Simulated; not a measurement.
**Rb: a two-dimensional strain map**

The task, for Rb: strain the cell in the xy plane and along z independently.

Computed with an electronic-structure code (DFT r2SCAN, scalar-relativistic, plane waves, PAW, unless a step's input says otherwise).

1 further run of the same task is left out (set aside as unsound or not needed).

**1. The system as given**

It takes space group Im-3m (No. 229, cubic). The conventional cell has a = 5.612 Å, b = 5.612 Å, c = 5.612 Å, α = 90.00°, β = 90.00°, γ = 90.00°.

Structure file:

```
CELL_PARAMETERS angstrom
-2.80600 2.80600 2.80600
2.80600 -2.80600 2.80600
2.80600 2.80600 -2.80600
ATOMIC_POSITIONS crystal
Rb 0.00000 0.00000 0.00000
```

The structure comes from the Crystallography Open Database.

**2. Quick check of gap, pressure and forces**

input.yaml reads:

```yaml
crystal:
  lattice:
    - [-2.806, 2.806, 2.806]
    - [2.806, -2.806, 2.806]
    - [2.806, 2.806, -2.806]
  atoms:
    - { symbol: Rb, position: [0.0, 0.0, 0.0] }
basis:
  ecutwfc: 500
kpoints:
  mp_grid: { grid: [4, 4, 4] }
hamiltonian:
  xc: r2scan
scf:
  occupations: { method: gaussian, width: 0.1 }
output:
  forces: true
  stress: true
  eigenvalues: true
```

Started as:

```
$ dft run input.yaml --threads 1 --pin off --max-ram 1228MiB --backend cpu --events-out ev --progress --plain --runs-dir out
```

What it wrote:

```text
[... 30 lines left out ...]
SCF 1 converged in 6 iterations: F = -3277.936848 eV  dr2 = 9.37e-8
SCF converged after 6 iterations
Free energy (F): -3277.936848 eV
Harris-Foulkes:  -3277.936848 eV  (|F-HF|=1.59e-8)
Internal energy: -3277.915806 eV  (E = F + TS)
E sigma→0 (E₀):  -3277.926327 eV
Entropy (-TS):   -0.021042 eV (-21.042 meV/atom)
Fermi energy:    2.115308 eV
--- Per-component energies (eV) ---
  E_band       = -123.429368
  E_kinetic    = 191.533042
  E_local      = -702.040041  (includes V_loc(G=0)·N_el)
  E_nonlocal   = 172.520867
  E_hartree    = 196.329100
  E_xc         = -123.107948
  E_vxc        = -148.843924  (∫ρ·V_xc dr)
  E_paw        = -2634.823446  (= ΣΔE_a)
  E_vpaw       = -37.522351  (= ΣTr[D̂ρ^β])
  E_aug_tail   = -0.000000  (compensation charges beyond the density's cutoff)
  E_vtau       = 8.268131  (kinetic-family band-sum trace: ∫τ·v_τ [+ j·A + Jᵃ·Aᵃ] dr)
  E_ewald      = -378.180452
  E_core_change = -0.146927  (= ΣΔE_core)
  E_smearing   = -0.021042  (= −TS)
  E_closure    = 0.000000  (closes the sum)
  Σ components = -3277.936848   (vs F -3277.936848, Δ=0.00e0)
--- Forces (eV/Å), atoms counted from 1 ---
  atom   1  Rb    -0.00000000    -0.00000000     0.00000000
  max |Σ_I F_I| component: 5.39e-33 eV/Å
--- Stress (GPa, compression-positive) ---
        0.290425       0.000000       0.000000
       -0.000000       0.290425       0.000000
        0.000000       0.000000       0.290425
  P = ⅓ Tr σ = 0.2904 GPa (2.904 kbar)
--- Band table (eV; the first three rows and the last of 8) ---
  k-point 0: bands = ["-27.9689", "-11.4414", "-11.4414", "-11.4414", "-0.0037", "6.2671", "6.2671", "6.2671", "7.2561"]
  k-point 1: bands = ["-27.9663", "-11.4960", "-11.4588", "-11.4416", "0.7654", "4.8210", "5.4899", "6.9894", "7.0793"]
  k-point 2: bands = ["-27.9637", "-11.5490", "-11.4760", "-11.4418", "2.4666", "2.8650", "5.0038", "6.9798", "7.6968"]
  k-point 7: bands = ["-27.9597", "-11.5164", "-11.5164", "-11.5164", "3.4101", "3.4101", "5.7338", "5.7338", "5.7338"]
```

Run time: 2 s. Hardware: 1 thread of an x86-64 CPU, shared host; peak memory 0.55 GiB.

No relaxation comes first: the listed cell is the starting point.

**3. The reference: the undisturbed cell on the scan's mesh**

input.yaml, as its differences from that of step 2:

```diff
@@ -10,3 +10,3 @@
 kpoints:
-  mp_grid: { grid: [4, 4, 4] }
+  mp_grid: { grid: [12, 12, 12] }
 hamiltonian:
@@ -14,3 +14,3 @@
 scf:
-  occupations: { method: gaussian, width: 0.1 }
+  occupations: { method: gaussian, width: 0.15 }
 output:
```

Started as:

```
$ dft run input.yaml --threads 1 --pin off --max-ram 1228MiB --backend cpu --events-out ev --progress --plain --runs-dir out
```

What it wrote:

```text
Warning: RAYON_NUM_THREADS=1 ignored (pool sized by the plan → 1); use --threads N
Engine: dft, x86_64-unknown-linux-gnu
Pseudopotentials: kind: paw
Pseudopotential: Rb, paw, valence charge 9, recommended cutoff 500 eV (meta_gga), Rb.paw
Functional definition: r2SCAN
  parameter k0 = 0.174
  parameter k1 = 0.065
  parameter a1 = 4.9479
  exchange = r2scan_x(k0 = k0, k1 = k1, a1 = a1)
  correlation = r2scan_c
Crystal: 1 atoms, lattice volume = 88.374 Å³
Basis set: ecut = 500 eV, 2243 PW (Γ), exchange–correlation on 144×144×144 points (64 copies of the dense FFT grid, shifted against one another)
Bands: 9, of which v1, the nominal top of the filled ones, is band 5 counted from 1 (4 counted from 0)
Symmetry: 48 space group operations
Space group: Im-3m (ITA 229), of the structure as read, at distance tolerance 4.5e-5 Å
k-points: 72 of 1728
Non-local potential: Rb, projectors of the file, l = 0: 3, l = 1: 2, l = 2: 2
PAW form: soft (Blöchl's): semilocal exchange-correlation on the pseudo side does not see the compensation charge
PAW frozen core: Rb, regenerated for the run's functional (the file was generated under x = pbe(κ = 0.804, μ = 0.2195149727645171), c = pbe(β = 0.06672455060314922))
PAW one-centre angular grid: Rb, 302 points (default); XC on 160 Gauss nodes
Initial density: superposition of atomic densities (neutral atoms: chi_scale 0, normalization atom), corrected by the library's trained network
Initial wavefunctions: pseudopotential atomic-orbital guess
Functional: x = r2scan, c = r2scan; τ floored in thin density (d = 2e-4 eV/Å³)
SCF iter   1: F=—  HF=-3277.992090 eV  |F-HF|=—  |Δ(HF+E_count)|=         —  Δρ=2.36e-3  dr2=1.72e-3  dr2_τ=6.02e-4  ethr=1.77e-3  ⟨swp⟩=7.2  Hψ=5507  notcnv=0
preconditioner: auto → Kerker (q_TF=auto, 1.864 Å⁻¹)  [metal: Δε(μ)=0.056 eV  Ē_g=3.916 eV  σ=0.150 eV  W_gap=0.21  n_scr=12 (ndim 8)  ℏωp=3.9 eV  f_vac=0.000  D(μ)=0.91/eV (n_scr^D=0)]
SCF iter   2: F=—  HF=-3277.995718 eV  |F-HF|=—  |Δ(HF+E_count)|=   3.63e-3  Δρ=1.49e-3  dr2=6.91e-4  dr2_τ=7.25e-5  ethr=1.91e-5  ⟨swp⟩=2.0  Hψ=1855  notcnv=0  defer=16
SCF iter   3: F=—  HF=-3277.997382 eV  |F-HF|=—  |Δ(HF+E_count)|=   1.66e-3  Δρ=2.52e-4  dr2=4.59e-5  dr2_τ=1.66e-5  ethr=7.68e-6  ⟨swp⟩=2.0  Hψ=935  notcnv=0  defer=16
SCF iter   4: F=—  HF=-3277.997368 eV  |F-HF|=—  |Δ(HF+E_count)|=   1.39e-5  Δρ=6.68e-5  dr2=8.04e-6  dr2_τ=1.70e-6  ethr=5.10e-7  ⟨swp⟩=2.4  Hψ=922  notcnv=0  defer=16
SCF iter   5: F=—  HF=-3277.997380 eV  |F-HF|=—  |Δ(HF+E_count)|=   1.20e-5  Δρ=4.79e-5  dr2=3.38e-6  dr2_τ=2.04e-7  ethr=8.93e-8  ⟨swp⟩=2.5  Hψ=895  notcnv=0  defer=16
SCF iter   6: F=—  HF=-3277.997382 eV  |F-HF|=—  |Δ(HF+E_count)|=   1.79e-6  Δρ=3.99e-5  dr2=1.06e-6  dr2_τ=2.28e-7  ethr=3.76e-8  ⟨swp⟩=2.5  Hψ=893  notcnv=0  defer=16
SCF iter   7: F=-3277.997381 eV  HF=-3277.997381 eV  |F-HF|=7.35e-9  |Δ(HF+E_count)|=   5.08e-7  Δρ=4.18e-6  dr2=2.31e-8  dr2_τ=1.52e-9  ethr=1.11e-9  ⟨swp⟩=5.2  Hψ=3776  notcnv=0
SCF 1 converged in 7 iterations: F = -3277.997381 eV  dr2 = 2.31e-8
SCF converged after 7 iterations
Free energy (F): -3277.997381 eV
Harris-Foulkes:  -3277.997381 eV  (|F-HF|=7.35e-9)
Internal energy: -3277.987098 eV  (E = F + TS)
E sigma→0 (E₀):  -3277.992240 eV
Entropy (-TS):   -0.010283 eV (-10.283 meV/atom)
Fermi energy:    2.124962 eV
--- Per-component energies (eV) ---
  E_band       = -123.500265
  E_kinetic    = 191.413756
  E_local      = -702.020720  (includes V_loc(G=0)·N_el)
  E_nonlocal   = 172.551121
  E_hartree    = 196.320762
  E_xc         = -123.096724
  E_vxc        = -148.827971  (∫ρ·V_xc dr)
  E_paw        = -2634.827913  (= ΣΔE_a)
  E_vpaw       = -37.527080  (= ΣTr[D̂ρ^β])
  E_aug_tail   = -0.000000  (compensation charges beyond the density's cutoff)
  E_vtau       = 8.266395  (kinetic-family band-sum trace: ∫τ·v_τ [+ j·A + Jᵃ·Aᵃ] dr)
  E_ewald      = -378.180452
  E_core_change = -0.146927  (= ΣΔE_core)
  E_smearing   = -0.010283  (= −TS)
  E_closure    = -0.000000  (closes the sum)
  Σ components = -3277.997381   (vs F -3277.997381, Δ=0.00e0)
--- Forces (eV/Å), atoms counted from 1 ---
  atom   1  Rb    -0.00000000    -0.00000000    -0.00000000
  max |Σ_I F_I| component: 7.70e-33 eV/Å
--- Stress (GPa, compression-positive) ---
        0.212752      -0.000000       0.000000
        0.000000       0.212752       0.000000
       -0.000000      -0.000000       0.212752
  P = ⅓ Tr σ = 0.2128 GPa (2.128 kbar)
--- Band table (eV; the first three rows and the last of 72) ---
  k-point 0: bands = ["-27.9688", "-11.4409", "-11.4409", "-11.4409", "-0.0064", "6.2651", "6.2651", "6.2651", "7.2571"]
  k-point 1: bands = ["-27.9685", "-11.4484", "-11.4433", "-11.4410", "0.0829", "6.1071", "6.1250", "6.3470", "7.0431"]
  k-point 2: bands = ["-27.9675", "-11.4685", "-11.4497", "-11.4410", "0.3450", "5.5445", "5.8148", "6.5903", "6.9681"]
  k-point 71: bands = ["-27.9596", "-11.5162", "-11.5162", "-11.5162", "3.4133", "3.4133", "5.7297", "5.7297", "5.7297"]
```

Wall time 6.5 s (1 thread of an x86-64 CPU, shared host); peak memory 0.64 GiB.

Reference values: F = -3277.9974 eV; pressure 0.21 GPa; largest force 0.000 eV/Å; gap on the mesh none (metal).

**4. The scan: a two-dimensional strain map**

The cell is strained by p along both x and y and by q along z, with fractional coordinates fixed.

**5. At p = -0.080, q = -0.080**

input.yaml, as its differences from that of step 3:

```diff
@@ -2,5 +2,5 @@
   lattice:
-    - [-2.806, 2.806, 2.806]
-    - [2.806, -2.806, 2.806]
-    - [2.806, 2.806, -2.806]
+    - [-2.58152, 2.58152, 2.58152]
+    - [2.58152, -2.58152, 2.58152]
+    - [2.58152, 2.58152, -2.58152]
   atoms:
```

Started as:

```
$ dft run input.yaml --threads 1 --pin off --max-ram 1228MiB --backend cpu --events-out ev --progress --plain --runs-dir out
```

What it wrote:

```text
Warning: RAYON_NUM_THREADS=1 ignored (pool sized by the plan → 1); use --threads N
[... 9 set-up lines as earlier in the session ...]
Crystal: 1 atoms, lattice volume = 68.816 Å³
Basis set: ecut = 500 eV, 1745 PW (Γ), exchange–correlation on 144×144×144 points (64 copies of the dense FFT grid, shifted against one another)
Bands: 9, of which v1, the nominal top of the filled ones, is band 5 counted from 1 (4 counted from 0)
[... 1 set-up line as earlier in the session ...]
Space group: Im-3m (ITA 229), of the structure as read, at distance tolerance 4.1e-5 Å
k-points: 72 of 1728
[... 7 set-up lines as earlier in the session ...]
SCF iter   1: F=—  HF=-3277.897424 eV  |F-HF|=—  |Δ(HF+E_count)|=         —  Δρ=2.65e-3  dr2=1.60e-3  dr2_τ=7.18e-4  ethr=1.77e-3  ⟨swp⟩=6.5  Hψ=5469  notcnv=0
preconditioner: auto → Kerker (q_TF=auto, 1.944 Å⁻¹)  [metal: Δε(μ)=0.030 eV  Ē_g=4.274 eV  σ=0.150 eV  W_gap=0.11  n_scr=12 (ndim 8)  ℏωp=4.5 eV  f_vac=0.000  D(μ)=0.94/eV (n_scr^D=0)]
SCF iter   2: F=—  HF=-3277.903432 eV  |F-HF|=—  |Δ(HF+E_count)|=   6.01e-3  Δρ=1.77e-3  dr2=7.82e-4  dr2_τ=7.02e-5  ethr=1.78e-5  ⟨swp⟩=2.0  Hψ=1563  notcnv=0
SCF iter   3: F=—  HF=-3277.904792 eV  |F-HF|=—  |Δ(HF+E_count)|=   1.36e-3  Δρ=5.29e-4  dr2=5.71e-5  dr2_τ=4.62e-5  ethr=8.69e-6  ⟨swp⟩=2.0  Hψ=968  notcnv=0
SCF iter   4: F=—  HF=-3277.904806 eV  |F-HF|=—  |Δ(HF+E_count)|=   1.45e-5  Δρ=1.81e-4  dr2=1.28e-5  dr2_τ=1.09e-5  ethr=6.35e-7  ⟨swp⟩=2.6  Hψ=926  notcnv=0
SCF iter   5: F=—  HF=-3277.904817 eV  |F-HF|=—  |Δ(HF+E_count)|=   1.06e-5  Δρ=3.32e-5  dr2=7.85e-7  dr2_τ=1.15e-7  ethr=1.43e-7  ⟨swp⟩=2.5  Hψ=892  notcnv=0
SCF iter   6: F=—  HF=-3277.904818 eV  |F-HF|=—  |Δ(HF+E_count)|=   1.22e-6  Δρ=2.11e-5  dr2=1.03e-7  dr2_τ=1.30e-7  ethr=8.72e-9  ⟨swp⟩=2.0  Hψ=887  notcnv=0
SCF iter   7: F=-3277.904818 eV  HF=-3277.904818 eV  |F-HF|=4.55e-11  |Δ(HF+E_count)|=   1.19e-8  Δρ=6.89e-6  dr2=1.08e-8  dr2_τ=9.04e-10  ethr=1.11e-9  ⟨swp⟩=6.1  Hψ=3337  notcnv=0
SCF 1 converged in 7 iterations: F = -3277.904818 eV  dr2 = 1.08e-8
SCF converged after 7 iterations
Free energy (F): -3277.904818 eV
Harris-Foulkes:  -3277.904818 eV  (|F-HF|=4.55e-11)
Internal energy: -3277.894256 eV  (E = F + TS)
E sigma→0 (E₀):  -3277.899537 eV
Entropy (-TS):   -0.010562 eV (-10.562 meV/atom)
Fermi energy:    3.389826 eV
--- Per-component energies (eV) ---
  E_band       = -111.850630
  E_kinetic    = 192.083957
  E_local      = -648.407534  (includes V_loc(G=0)·N_el)
  E_nonlocal   = 172.863339
  E_hartree    = 175.138353
  E_xc         = -123.481410
  E_vxc        = -149.263618  (∫ρ·V_xc dr)
  E_paw        = -2634.878326  (= ΣΔE_a)
  E_vpaw       = -37.578917  (= ΣTr[D̂ρ^β])
  E_aug_tail   = -0.000000  (compensation charges beyond the density's cutoff)
  E_vtau       = 8.174360  (kinetic-family band-sum trace: ∫τ·v_τ [+ j·A + Jᵃ·Aᵃ] dr)
  E_ewald      = -411.065708
  E_core_change = -0.146927  (= ΣΔE_core)
  E_smearing   = -0.010562  (= −TS)
  E_closure    = 0.000000  (closes the sum)
  Σ components = -3277.904818   (vs F -3277.904818, Δ=0.00e0)
--- Forces (eV/Å), atoms counted from 1 ---
  atom   1  Rb     0.00000000    -0.00000000    -0.00000000
  max |Σ_I F_I| component: 2.41e-32 eV/Å
--- Stress (GPa, compression-positive) ---
        1.531821      -0.000000       0.000000
       -0.000000       1.531821       0.000000
        0.000000       0.000000       1.531821
  P = ⅓ Tr σ = 1.5318 GPa (15.318 kbar)
--- Band table (eV; the first three rows and the last of 72) ---
  k-point 0: bands = ["-26.6523", "-10.0806", "-10.0806", "-10.0806", "0.8994", "7.7031", "7.7031", "7.7031", "8.8703"]
  k-point 1: bands = ["-26.6512", "-10.0979", "-10.0857", "-10.0808", "1.0118", "7.5352", "7.5410", "7.8124", "8.6198"]
  k-point 2: bands = ["-26.6482", "-10.1442", "-10.0995", "-10.0812", "1.3380", "6.9246", "7.1814", "8.1366", "8.5372"]
  k-point 71: bands = ["-26.6239", "-10.2443", "-10.2443", "-10.2443", "4.3844", "4.3844", "7.7818", "7.7818", "7.7818"]
```

Wall time 5.1 s (1 thread of an x86-64 CPU, shared host); peak memory 0.62 GiB.

**6. p = -0.080, q = 0.000**

input.yaml, as its differences from that of step 5:

```diff
@@ -2,5 +2,5 @@
   lattice:
-    - [-2.58152, 2.58152, 2.58152]
-    - [2.58152, -2.58152, 2.58152]
-    - [2.58152, 2.58152, -2.58152]
+    - [-2.58152, 2.58152, 2.806]
+    - [2.58152, -2.58152, 2.806]
+    - [2.58152, 2.58152, -2.806]
   atoms:
```

Started as:

```
$ dft run input.yaml --threads 1 --pin off --max-ram 1228MiB --backend cpu --events-out ev --progress --plain --runs-dir out
```

What it wrote:

```text
[... 31 lines left out ...]
SCF 1 converged in 7 iterations: F = -3277.950130 eV  dr2 = 3.21e-9
SCF converged after 7 iterations
Free energy (F): -3277.950130 eV
Harris-Foulkes:  -3277.950130 eV  (|F-HF|=7.13e-10)
Internal energy: -3277.940106 eV  (E = F + TS)
E sigma→0 (E₀):  -3277.945118 eV
Entropy (-TS):   -0.010024 eV (-10.024 meV/atom)
Fermi energy:    2.934510 eV
--- Per-component energies (eV) ---
  E_band       = -115.982340
  E_kinetic    = 191.836187
  E_local      = -666.706261  (includes V_loc(G=0)·N_el)
  E_nonlocal   = 172.749202
  E_hartree    = 182.300203
  E_xc         = -123.345342
  E_vxc        = -149.108318  (∫ρ·V_xc dr)
  E_paw        = -2634.859919  (= ΣΔE_a)
  E_vpaw       = -37.560289  (= ΣTr[D̂ρ^β])
  E_aug_tail   = -0.000000  (compensation charges beyond the density's cutoff)
  E_vtau       = 8.205875  (kinetic-family band-sum trace: ∫τ·v_τ [+ j·A + Jᵃ·Aᵃ] dr)
  E_ewald      = -399.767248
  E_core_change = -0.146927  (= ΣΔE_core)
  E_smearing   = -0.010024  (= −TS)
  E_closure    = -0.000000  (closes the sum)
  Σ components = -3277.950130   (vs F -3277.950130, Δ=0.00e0)
--- Forces (eV/Å), atoms counted from 1 ---
  atom   1  Rb     0.00000000     0.00000000     0.00000000
  max |Σ_I F_I| component: 1.39e-32 eV/Å
--- Stress (GPa, compression-positive) ---
        0.993772       0.000000       0.000000
        0.000000       0.993772       0.000000
        0.000000       0.000000       0.937054
  P = ⅓ Tr σ = 0.9749 GPa (9.749 kbar)
--- Band table (eV; the first three rows and the last of 163) ---
  k-point 0: bands = ["-27.1164", "-10.5646", "-10.5646", "-10.5638", "0.5621", "7.0575", "7.0575", "7.5493", "7.9475"]
  k-point 1: bands = ["-27.1156", "-10.5776", "-10.5682", "-10.5654", "0.6719", "6.8688", "7.1537", "7.3396", "7.9259"]
  k-point 2: bands = ["-27.1135", "-10.6125", "-10.5802", "-10.5675", "0.9915", "6.4669", "6.6503", "7.4393", "7.9056"]
  k-point 162: bands = ["-27.0972", "-10.7100", "-10.6798", "-10.6798", "3.8873", "4.1945", "6.3996", "7.3761", "7.3761"]
```

It took 13 s on 1 thread of an x86-64 CPU, shared host; peak memory 0.71 GiB.

**7. Point p = -0.080, q = 0.080**

input.yaml, as its differences from that of step 6:

```diff
@@ -2,5 +2,5 @@
   lattice:
-    - [-2.58152, 2.58152, 2.806]
-    - [2.58152, -2.58152, 2.806]
-    - [2.58152, 2.58152, -2.806]
+    - [-2.58152, 2.58152, 3.03048]
+    - [2.58152, -2.58152, 3.03048]
+    - [2.58152, 2.58152, -3.03048]
   atoms:
```

Started as:

```
$ dft run input.yaml --threads 1 --pin off --max-ram 1228MiB --backend cpu --events-out ev --progress --plain --runs-dir out
```

What it wrote:

```text
[... 31 lines left out ...]
SCF 1 converged in 7 iterations: F = -3277.977707 eV  dr2 = 1.01e-8
SCF converged after 7 iterations
Free energy (F): -3277.977707 eV
Harris-Foulkes:  -3277.977707 eV  (|F-HF|=5.23e-9)
Internal energy: -3277.968163 eV  (E = F + TS)
E sigma→0 (E₀):  -3277.972935 eV
Entropy (-TS):   -0.009544 eV (-9.544 meV/atom)
Fermi energy:    2.546247 eV
--- Per-component energies (eV) ---
  E_band       = -119.566288
  E_kinetic    = 191.631006
  E_local      = -683.279793  (includes V_loc(G=0)·N_el)
  E_nonlocal   = 172.656032
  E_hartree    = 188.855422
  E_xc         = -123.226779
  E_vxc        = -148.976113  (∫ρ·V_xc dr)
  E_paw        = -2634.844930  (= ΣΔE_a)
  E_vpaw       = -37.544830  (= ΣTr[D̂ρ^β])
  E_aug_tail   = -0.000000  (compensation charges beyond the density's cutoff)
  E_vtau       = 8.235275  (kinetic-family band-sum trace: ∫τ·v_τ [+ j·A + Jᵃ·Aᵃ] dr)
  E_ewald      = -389.612193
  E_core_change = -0.146927  (= ΣΔE_core)
  E_smearing   = -0.009544  (= −TS)
  E_closure    = 0.000000  (closes the sum)
  Σ components = -3277.977707   (vs F -3277.977707, Δ=0.00e0)
--- Forces (eV/Å), atoms counted from 1 ---
  atom   1  Rb     0.00000000     0.00000000     0.00000000
  max |Σ_I F_I| component: 2.12e-33 eV/Å
--- Stress (GPa, compression-positive) ---
        0.584446       0.000000       0.000000
        0.000000       0.584446       0.000000
        0.000000      -0.000000       0.566308
  P = ⅓ Tr σ = 0.5784 GPa (5.784 kbar)
--- Band table (eV; the first three rows and the last of 163) ---
  k-point 0: bands = ["-27.5213", "-10.9828", "-10.9828", "-10.9819", "0.2820", "6.5596", "6.5596", "7.1881", "7.4125"]
  k-point 1: bands = ["-27.5207", "-10.9927", "-10.9856", "-10.9840", "0.3897", "6.3457", "6.6386", "7.1655", "7.1837"]
  k-point 2: bands = ["-27.5191", "-11.0193", "-10.9957", "-10.9873", "0.7040", "5.9070", "6.4193", "6.8730", "7.1998"]
  k-point 162: bands = ["-27.5083", "-11.1080", "-11.0629", "-11.0629", "3.4567", "4.0424", "5.2641", "7.0420", "7.0420"]
```

It took 9.8 s on 1 thread of an x86-64 CPU, shared host; peak memory 0.72 GiB.

**8. p = 0.000, q = -0.080**

input.yaml, as its differences from that of step 7:

```diff
@@ -2,5 +2,5 @@
   lattice:
-    - [-2.58152, 2.58152, 3.03048]
-    - [2.58152, -2.58152, 3.03048]
-    - [2.58152, 2.58152, -3.03048]
+    - [-2.806, 2.806, 2.58152]
+    - [2.806, -2.806, 2.58152]
+    - [2.806, 2.806, -2.58152]
   atoms:
```

Started as:

```
$ dft run input.yaml --threads 1 --pin off --max-ram 1228MiB --backend cpu --events-out ev --progress --plain --runs-dir out
```

What it wrote:

```text
[... 31 lines left out ...]
SCF 1 converged in 7 iterations: F = -3277.979987 eV  dr2 = 9.94e-9
SCF converged after 7 iterations
Free energy (F): -3277.979987 eV
Harris-Foulkes:  -3277.979987 eV  (|F-HF|=4.96e-9)
Internal energy: -3277.970571 eV  (E = F + TS)
E sigma→0 (E₀):  -3277.975279 eV
Entropy (-TS):   -0.009416 eV (-9.416 meV/atom)
Fermi energy:    2.511813 eV
--- Per-component energies (eV) ---
  E_band       = -119.867964
  E_kinetic    = 191.612511
  E_local      = -684.653652  (includes V_loc(G=0)·N_el)
  E_nonlocal   = 172.646287
  E_hartree    = 189.397744
  E_xc         = -123.217286
  E_vxc        = -148.963341  (∫ρ·V_xc dr)
  E_paw        = -2634.843314  (= ΣΔE_a)
  E_vpaw       = -37.543172  (= ΣTr[D̂ρ^β])
  E_aug_tail   = -0.000000  (compensation charges beyond the density's cutoff)
  E_vtau       = 8.236503  (kinetic-family band-sum trace: ∫τ·v_τ [+ j·A + Jᵃ·Aᵃ] dr)
  E_ewald      = -388.765933
  E_core_change = -0.146927  (= ΣΔE_core)
  E_smearing   = -0.009416  (= −TS)
  E_closure    = -0.000000  (closes the sum)
  Σ components = -3277.979987   (vs F -3277.979987, Δ=0.00e0)
--- Forces (eV/Å), atoms counted from 1 ---
  atom   1  Rb     0.00000000     0.00000000     0.00000000
  max |Σ_I F_I| component: 3.08e-33 eV/Å
--- Stress (GPa, compression-positive) ---
        0.509053      -0.000000       0.000000
       -0.000000       0.509053       0.000000
        0.000000       0.000000       0.612591
  P = ⅓ Tr σ = 0.5436 GPa (5.436 kbar)
--- Band table (eV; the first three rows and the last of 163) ---
  k-point 0: bands = ["-27.5558", "-11.0179", "-11.0176", "-11.0176", "0.2615", "6.3952", "6.9136", "6.9136", "7.4109"]
  k-point 1: bands = ["-27.5553", "-11.0275", "-11.0205", "-11.0174", "0.3524", "6.2670", "6.7951", "7.0038", "7.2117"]
  k-point 2: bands = ["-27.5540", "-11.0543", "-11.0275", "-11.0165", "0.6186", "5.7686", "6.5228", "7.1209", "7.2718"]
  k-point 162: bands = ["-27.5426", "-11.1220", "-11.1220", "-11.0998", "3.5794", "3.8497", "6.0419", "6.0419", "7.0226"]
```

It took 11 s on 1 thread of an x86-64 CPU, shared host; peak memory 0.71 GiB.

(Continued in part 2 of 2.)
